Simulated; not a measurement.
# AlGaN2: the cost of one run

Computed with an electronic-structure code (DFT LDA, scalar-relativistic, plane waves, PAW, unless a step's input says otherwise).

2 further runs of the same task are left out: 2 set aside as unsound or not needed.

### 1 The system as given

It takes space group P3m1 (No. 156, trigonal). The conventional cell has a = 3.119 Å, b = 3.119 Å, c = 5.052 Å, α = 90.00°, β = 90.00°, γ = 120.00°. Al (site symmetry 3m) is surrounded by 4 N at 1.88 to 1.89 Å. Ga (site symmetry 3m) has 4 N at 1.92 to 1.94 Å as nearest neighbours. N (site symmetry 3m) is surrounded by 3 Al at 1.89 Å and 1 Ga at 1.94 Å. Around N (site symmetry 3m) lie 1 Al at 1.88 Å and 3 Ga at 1.92 Å.

Coordinates:

```
Al Ga N
1.0
     3.11940    0.00000    0.00000
    -1.55970    2.70148    0.00000
     0.00000    0.00000    5.05209
Al Ga N
1 1 2
Direct
  0.00000 0.00000 0.99952
  0.66667 0.33333 0.49720
  0.66667 0.33333 0.11284
  0.00000 0.00000 0.62684
```

It goes back to an entry of the Materials Project, which need not be the stable form.

This cell was relaxed beforehand with the same method: volume 10.64 Å³/atom, gap on the mesh 3.09 eV.

### 2 A stricter relaxation

The response runs start from a cell at rest, found with their own mesh and filling of the bands.

Input file input.yaml:

```yaml
crystal:
  lattice:
    - [3.1194020182, 0.0, 0.0]
    - [-1.5597010091, 2.7014813924, 0.0]
    - [0.0, 0.0, 5.0520927996]
  atoms:
    - { symbol: Al, position: [0.0, 0.0, 0.9995151811] }
    - { symbol: Ga, position: [0.6666666667, 0.3333333333, 0.4972036879] }
    - { symbol: "N", position: [0.6666666667, 0.3333333333, 0.1128430026] }
    - { symbol: "N", position: [0.0, 0.0, 0.6268381384] }
basis:
  ecutwfc: 420
kpoints:
  mp_grid: { grid: [12, 12, 6] }
hamiltonian:
  xc: lda
scf:
  occupations: { method: fixed }
output:
  forces: true
  stress: true
  eigenvalues: true
relax:
  adjacent_minimum: "off"
  f_tol: 0.001
  max_steps: 60
  cell: { stress_tol: 0.01 }
```

Run with:

```bash
dft run input.yaml --threads 1 --pin off --max-ram 3072MiB --backend cpu --events-out ev --progress --plain --runs-dir out
```

**Question.** How long does this run take on 1 thread of Intel Xeon 6975P-C (Granite Rapids), shared host, and how much memory does it need?

About 11 s, with a peak of 0.41 GiB.
